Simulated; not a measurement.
# WS₂: a line through a two-coordinate scan

How does the energy of WS₂ (P6_3/mmc, No. 194; 6 atoms in the cell) vary with shift of S3 along [0 0 1], at volume per atom at fixed shape = 15.78 Å³?

The COD entry's cell or inner coordinates are ideal or old and differ from later refinements, so a difference from it is no clean test against experiment.

Program: an electronic-structure code. Level of theory: DFT LDA, scalar-relativistic, plane waves, PAW. These are calculated values, not measurements.

16 further runs of the same task are left out: 16 set aside as unsound or not needed. Runs told in other sessions of the task aren't counted.

## (1) The system as given

Symmetry: P6_3/mmc, No. 194, hexagonal system. Conventional cell: a = 3.127 Å, b = 3.127 Å, c = 12.152 Å, α = 90.00°, β = 90.00°, γ = 120.00°. Around W (site symmetry -6m2) lie 6 S at 2.39 Å. Around S (site symmetry 3m) lie 3 W at 2.39 Å.

As a file:

```xyz
6
Lattice="3.1266 0.0000 0.0000 -1.5633 2.7077 0.0000 0.0000 0.0000 12.1520" Properties=species:S:1:pos:R:3 pbc="T T T"
W     0.0000    1.8051    3.0380
W     1.5633    0.9026    9.1140
S     0.0000    1.8051    7.5517
S     1.5633    0.9026    1.4756
S     0.0000    1.8051   10.6764
S     1.5633    0.9026    4.6004
```

This cell was relaxed beforehand with the same method: volume 17.15 Å³/atom, gap on the mesh 0.84 eV.

## (2) Plan of the line

Atoms count from 1 in the order of the input.

The energy is mapped over a free internal coordinate and the cell.

The axes are (1) shift of S3 along [0 0 1], its symmetry partners moved as symmetry demands (measured in the relaxed cell): 7 values from −0.250 Å; (2) volume per atom at fixed shape: 7 values from 15.78 to 18.52 Å³.

Nothing else is relaxed (all other coordinates fixed). Energies count from the relaxed crystal. Points are written as (first, second).

## (3) The run at (−0.250 Å, 15.78 Å³)

input.yaml reads:

```yaml
crystal:
  lattice:
    - [3.0409138215, 0.0, 0.0]
    - [-1.5204569108, 2.6335086202, 0.0]
    - [0.0, 0.0, 11.819027999]
  atoms:
    - { symbol: W, position: [0.3333333333, 0.6666666667, 0.25] }
    - { symbol: W, position: [0.6666666667, 0.3333333333, 0.75] }
    - { symbol: S, position: [0.3333333333, 0.6666666667, 0.6008596918] }
    - { symbol: S, position: [0.6666666667, 0.3333333333, 0.1008596918] }
    - { symbol: S, position: [0.3333333333, 0.6666666667, 0.8991403082] }
    - { symbol: S, position: [0.6666666667, 0.3333333333, 0.3991403082] }
basis:
  ecutwfc: 420
kpoints:
  mp_grid: { grid: [12, 12, 4] }
hamiltonian:
  xc: lda
  pseudopotentials: { kind: paw, paw: { folder: soft_1 } }
scf:
  occupations: { method: gaussian, width: 0.05 }
output:
  forces: true
  stress: true
  eigenvalues: true
```

Launch:

```sh
> dft run input.yaml --threads 2 --pin off --max-ram 4096MiB --backend cpu --events-out ev --progress --plain --runs-dir out
```

Output (excerpt; [...] marks lines left out):

```text
Warning: <dir> the record states the generating functional pbe (its physics header spells it `PBE`), which answers neither for hamiltonian.xc's functional nor for the lda family's — results may be inconsistent (PPs are generated against a specific XC)
[...]
Warning: RAYON_NUM_THREADS=2 ignored (pool sized by the plan → 2); use --threads N
[...]
Pseudopotentials: kind: paw
Pseudopotential: W, paw, valence charge 14, recommended cutoff 420 eV (normal), <dir>
Pseudopotential: S, paw, valence charge 6, recommended cutoff 420 eV (normal), <dir>
Functional definition: SPW92
[...]
Crystal: 6 atoms, lattice volume = 94.650 Å³
Basis set: ecut = 420 eV, 1839 PW (Γ)
Bands: 32, of which v1, the nominal top of the filled ones, is band 26 counted from 1 (25 counted from 0)
Symmetry: 24 space group operations
Space group: P63/mmc (ITA 194), of the structure as read, at distance tolerance 4.6e-5 Å
k-points: 57 of 576
[...]
SCF iter   1: F=—  HF=-23744.884504 eV  |F-HF|=—  |Δ(HF+E_count)|=         —  Δρ=4.06e-2  dr2=5.28e0  ethr=3.10e-3  ⟨swp⟩=7.8  Hψ=9598  notcnv=0
[...]
SCF iter   8: F=-23743.690688 eV  HF=-23743.690688 eV  |F-HF|=3.43e-9  |Δ(HF+E_count)|=   4.72e-9  Δρ=2.46e-6  dr2=6.99e-9  ethr=1.92e-10  ⟨swp⟩=10.7  Hψ=8556  notcnv=0
[...]
SCF converged after 8 iterations
Free energy (F): -23743.690688 eV
[...]
E sigma→0 (E₀):  -23743.690688 eV
Fermi energy:    13.370406 eV
[...]
--- Forces (eV/Å), atoms counted from 1 ---
  atom   1  W      0.00000000     0.00000000    -0.00000000
  atom   2  W     -0.00000000    -0.00000000     0.00000000
  atom   3  S      0.00000000     0.00000000     3.14836428
  atom   4  S     -0.00000000    -0.00000000     3.14836428
  atom   5  S     -0.00000000     0.00000000    -3.14836428
  atom   6  S     -0.00000000    -0.00000000    -3.14836428
[...]
--- Stress (GPa, compression-positive) ---
       -0.063536       0.000000      -0.000000
       -0.000000      -0.063536      -0.000000
       -0.000000      -0.000000     -27.134438
  P = ⅓ Tr σ = -9.0872 GPa (-90.872 kbar)
--- Band table (eV; the first three rows and the last of 57) ---
[...]
```

Wall time 6.4 s (2 threads of Arm Neoverse V1, shared host); peak memory 0.41 GiB.

Energy on the map's scale: 227 meV/atom.

## (4) The run at (−0.167 Å, 15.78 Å³)

input.yaml reads:

```yaml
crystal:
  lattice:
    - [3.0409138215, 0.0, 0.0]
    - [-1.5204569108, 2.6335086202, 0.0]
    - [0.0, 0.0, 11.819027999]
  atoms:
    - { symbol: W, position: [0.3333333333, 0.6666666667, 0.25] }
    - { symbol: W, position: [0.6666666667, 0.3333333333, 0.75] }
    - { symbol: S, position: [0.3333333333, 0.6666666667, 0.6077145164] }
    - { symbol: S, position: [0.6666666667, 0.3333333333, 0.1077145164] }
    - { symbol: S, position: [0.3333333333, 0.6666666667, 0.8922854836] }
    - { symbol: S, position: [0.6666666667, 0.3333333333, 0.3922854836] }
basis:
  ecutwfc: 420
kpoints:
  mp_grid: { grid: [12, 12, 4] }
hamiltonian:
  xc: lda
  pseudopotentials: { kind: paw, paw: { folder: soft_1 } }
scf:
  occupations: { method: gaussian, width: 0.05 }
output:
  forces: true
  stress: true
  eigenvalues: true
  write_density: true
  write_potential: true
  elf: true
  volumetric_format: npy
```

Launch:

```sh
> dft run input.yaml --threads 2 --pin off --max-ram 4096MiB --backend cpu --events-out ev --progress --plain --runs-dir out
```

Output (excerpt; [...] marks lines left out):

```text
Warning: <dir> the record states the generating functional pbe (its physics header spells it `PBE`), which answers neither for hamiltonian.xc's functional nor for the lda family's — results may be inconsistent (PPs are generated against a specific XC)
[...]
Warning: RAYON_NUM_THREADS=2 ignored (pool sized by the plan → 2); use --threads N
[...]
Pseudopotentials: kind: paw
Pseudopotential: W, paw, valence charge 14, recommended cutoff 420 eV (normal), <dir>
Pseudopotential: S, paw, valence charge 6, recommended cutoff 420 eV (normal), <dir>
Functional definition: SPW92
[...]
Crystal: 6 atoms, lattice volume = 94.650 Å³
Basis set: ecut = 420 eV, 1839 PW (Γ)
Bands: 32, of which v1, the nominal top of the filled ones, is band 26 counted from 1 (25 counted from 0)
Symmetry: 24 space group operations
Space group: P63/mmc (ITA 194), of the structure as read, at distance tolerance 4.6e-5 Å
k-points: 57 of 576
[...]
SCF iter   1: F=—  HF=-23745.744722 eV  |F-HF|=—  |Δ(HF+E_count)|=         —  Δρ=4.20e-2  dr2=5.06e0  ethr=3.10e-3  ⟨swp⟩=7.9  Hψ=9779  notcnv=0
[...]
SCF iter   8: F=-23744.507820 eV  HF=-23744.507820 eV  |F-HF|=5.68e-9  |Δ(HF+E_count)|=   2.22e-9  Δρ=3.39e-6  dr2=1.15e-8  ethr=1.92e-10  ⟨swp⟩=17.6  Hψ=14857  notcnv=0
[...]
SCF converged after 8 iterations
Free energy (F): -23744.507820 eV
[...]
E sigma→0 (E₀):  -23744.507820 eV
Fermi energy:    13.538591 eV
[...]
--- Forces (eV/Å), atoms counted from 1 ---
  atom   1  W      0.00000000     0.00000000    -0.00000000
  atom   2  W     -0.00000000    -0.00000000     0.00000000
  atom   3  S     -0.00000000     0.00000000     1.84587599
  atom   4  S      0.00000000    -0.00000000     1.84587599
  atom   5  S     -0.00000000     0.00000000    -1.84587599
  atom   6  S     -0.00000000    -0.00000000    -1.84587599
[...]
--- Stress (GPa, compression-positive) ---
        4.024559       0.000000      -0.000000
        0.000000       4.024559      -0.000000
       -0.000000      -0.000000     -14.506928
  P = ⅓ Tr σ = -2.1526 GPa (-21.526 kbar)
--- Band table (eV; the first three rows and the last of 57) ---
[...]
```

It took 8.1 s on 2 threads of Arm Neoverse V1, shared host; peak memory 0.42 GiB.

Density in a lattice plane of the grid's cell (edges 3.04 and 11.82 Å, at 0.333 of the third edge), which holds W and S.

Ten even steps from ' ' (0.07 e/Å³) to '@' (5.23 e/Å³):
```
            
  ..        
            
      --##--
..  ..@@@@%%
      --##--
            
  ..        
            
            
      ......
      ..  ..
      ......
            
..::..      
            
      ......
      ..  ..
      ......
            
```
Columns run along the first of these edges and rows up along the second, over one cell in 6 and 20 even steps from the bottom left corner. Atoms in the plane (fractional): W at (0.67, 0.75), S at (0.67, 0.11), S at (0.67, 0.39).

ELF in the same plane.

Ten even steps from ' ' (0.00) to '@' (0.92):
```
++%%++..  ..
##%%##--..--
####**--::--
::==::++##++
::----##  ##
::==::++##++
####**--::--
##%%##--..--
++%%++..  ..
  ....--++--
++  ++@@@@@@
##::##**  **
##::**%%==%%
::..::++++++
::==--::..::
::..::++++++
##::**%%==%%
##::##**  **
++  ++@@@@@@
  ....--++--
```
Columns run along the first of these edges and rows up along the second, over one cell in 6 and 20 even steps from the bottom left corner. Atoms in the plane (fractional): W at (0.67, 0.75), S at (0.67, 0.11), S at (0.67, 0.39).

Both are smooth fields of the valence electrons: close to the nuclei they are not physical.

The highest ELF values outside the cores: 0.92 in the shell around S, 0.9 Å from S; 0.86 on the S–W line, 0.8 Å from S; 0.58 between the atoms, 1.8 Å from W.

Energy on the map's scale: 91 meV/atom.

## (5) Grid point (0.000 Å, 15.78 Å³)

input.yaml reads:

```yaml
crystal:
  lattice:
    - [3.0409138215, 0.0, 0.0]
    - [-1.5204569108, 2.6335086202, 0.0]
    - [0.0, 0.0, 11.819027999]
  atoms:
    - { symbol: W, position: [0.3333333333, 0.6666666667, 0.25] }
    - { symbol: W, position: [0.6666666667, 0.3333333333, 0.75] }
    - { symbol: S, position: [0.3333333333, 0.6666666667, 0.6214323947] }
    - { symbol: S, position: [0.6666666667, 0.3333333333, 0.1214323947] }
    - { symbol: S, position: [0.3333333333, 0.6666666667, 0.8785676053] }
    - { symbol: S, position: [0.6666666667, 0.3333333333, 0.3785676053] }
basis:
  ecutwfc: 420
kpoints:
  mp_grid: { grid: [12, 12, 4] }
hamiltonian:
  xc: lda
  pseudopotentials: { kind: paw, paw: { folder: soft_1 } }
scf:
  occupations: { method: gaussian, width: 0.05 }
output:
  forces: true
  stress: true
  eigenvalues: true
```

Launch:

```sh
> dft run input.yaml --threads 2 --pin off --max-ram 4096MiB --backend cpu --events-out ev --progress --plain --runs-dir out
```

Output (excerpt; [...] marks lines left out):

```text
[...]
SCF converged after 8 iterations
Free energy (F): -23744.624751 eV
[...]
E sigma→0 (E₀):  -23744.624751 eV
Fermi energy:    13.969968 eV
[...]
--- Forces (eV/Å), atoms counted from 1 ---
  atom   1  W      0.00000000     0.00000000    -0.00000000
  atom   2  W     -0.00000000    -0.00000000     0.00000000
  atom   3  S      0.00000000     0.00000000    -1.71399898
  atom   4  S     -0.00000000    -0.00000000    -1.71399898
  atom   5  S      0.00000000     0.00000000     1.71399898
  atom   6  S     -0.00000000    -0.00000000     1.71399898
[...]
--- Stress (GPa, compression-positive) ---
       17.474041       0.000000      -0.000000
        0.000000      17.474041      -0.000000
       -0.000000      -0.000000      19.163629
  P = ⅓ Tr σ = 18.0372 GPa (180.372 kbar)
--- Band table (eV; the first three rows and the last of 57) ---
[...]
```

Run time: 6.6 s. Hardware: 2 threads of Arm Neoverse V1, shared host; peak memory 0.41 GiB.

On the map this point reads 72 meV/atom.

## (6) The run at (0.083 Å, 15.78 Å³)

input.yaml reads:

```yaml
crystal:
  lattice:
    - [3.0409138215, 0.0, 0.0]
    - [-1.5204569108, 2.6335086202, 0.0]
    - [0.0, 0.0, 11.819027999]
  atoms:
    - { symbol: W, position: [0.3333333333, 0.6666666667, 0.25] }
    - { symbol: W, position: [0.6666666667, 0.3333333333, 0.75] }
    - { symbol: S, position: [0.3333333333, 0.6666666667, 0.6282872193] }
    - { symbol: S, position: [0.6666666667, 0.3333333333, 0.1282872193] }
    - { symbol: S, position: [0.3333333333, 0.6666666667, 0.8717127807] }
    - { symbol: S, position: [0.6666666667, 0.3333333333, 0.3717127807] }
basis:
  ecutwfc: 420
kpoints:
  mp_grid: { grid: [12, 12, 4] }
hamiltonian:
  xc: lda
  pseudopotentials: { kind: paw, paw: { folder: soft_1 } }
scf:
  occupations: { method: gaussian, width: 0.05 }
output:
  forces: true
  stress: true
  eigenvalues: true
  write_density: true
  write_potential: true
  elf: true
  volumetric_format: npy
```

Launch:

```sh
> dft run input.yaml --threads 2 --pin off --max-ram 4096MiB --backend cpu --events-out ev --progress --plain --runs-dir out
```

Output (excerpt; [...] marks lines left out):

```text
[...]
SCF converged after 8 iterations
Free energy (F): -23743.700665 eV
[...]
E sigma→0 (E₀):  -23743.700665 eV
Fermi energy:    14.132415 eV
[...]
--- Forces (eV/Å), atoms counted from 1 ---
  atom   1  W      0.00000000     0.00000000    -0.00000000
  atom   2  W     -0.00000000    -0.00000000     0.00000000
  atom   3  S      0.00000000     0.00000000    -4.06016344
  atom   4  S      0.00000000    -0.00000000    -4.06016344
  atom   5  S     -0.00000000     0.00000000     4.06016344
  atom   6  S     -0.00000000    -0.00000000     4.06016344
[...]
--- Stress (GPa, compression-positive) ---
       27.394991       0.000000      -0.000000
        0.000000      27.394991      -0.000000
       -0.000000      -0.000000      39.757519
  P = ⅓ Tr σ = 31.5158 GPa (315.158 kbar)
--- Band table (eV; the first three rows and the last of 57) ---
[...]
```

Run time: 9 s. Hardware: 2 threads of Arm Neoverse V1, shared host; peak memory 0.42 GiB.

Density in a lattice plane of the grid's cell (edges 3.04 and 11.82 Å, at 0.333 of the third edge), which holds W and S.

Ten even steps from '0' (0.05 e/Å³) to '9' (5.28 e/Å³):
```
000000
000000
010000
000373
101898
000373
010000
000000
000000
000000
000010
000211
000212
000111
121000
000111
000212
000211
000010
000000
```
Columns run along the first of these edges and rows up along the second, over one cell in 6 and 20 even steps from the bottom left corner. Atoms in the plane (fractional): W at (0.67, 0.75), S at (0.67, 0.13), S at (0.67, 0.37).

ELF in the same plane.

Ten even steps from ' ' (0.02) to '@' (0.95):
```
==**==      
####**::..::
######--::--
::++::++##++
::--::##  **
::++::++##++
######--::--
####**::..::
==**==      
      ..::..
==  ==@@@@@@
##..**%%--##
##::##**  **
::..::******
::==::......
::..::******
##::##**  **
##..**%%--##
==  ==@@@@@@
      ..::..
```
Columns run along the first of these edges and rows up along the second, over one cell in 6 and 20 even steps from the bottom left corner. Atoms in the plane (fractional): W at (0.67, 0.75), S at (0.67, 0.13), S at (0.67, 0.37).

Both are smooth fields of the valence electrons: close to the nuclei they are not physical.

The highest ELF values outside the cores: 0.95 beside S, off the lines to its neighbours, 0.9 Å from S; 0.86 on the S–W line, 0.8 Å from S; 0.48 between the atoms, 1.8 Å from W.

On the map this point reads 226 meV/atom.

[end of part 1 of 2]
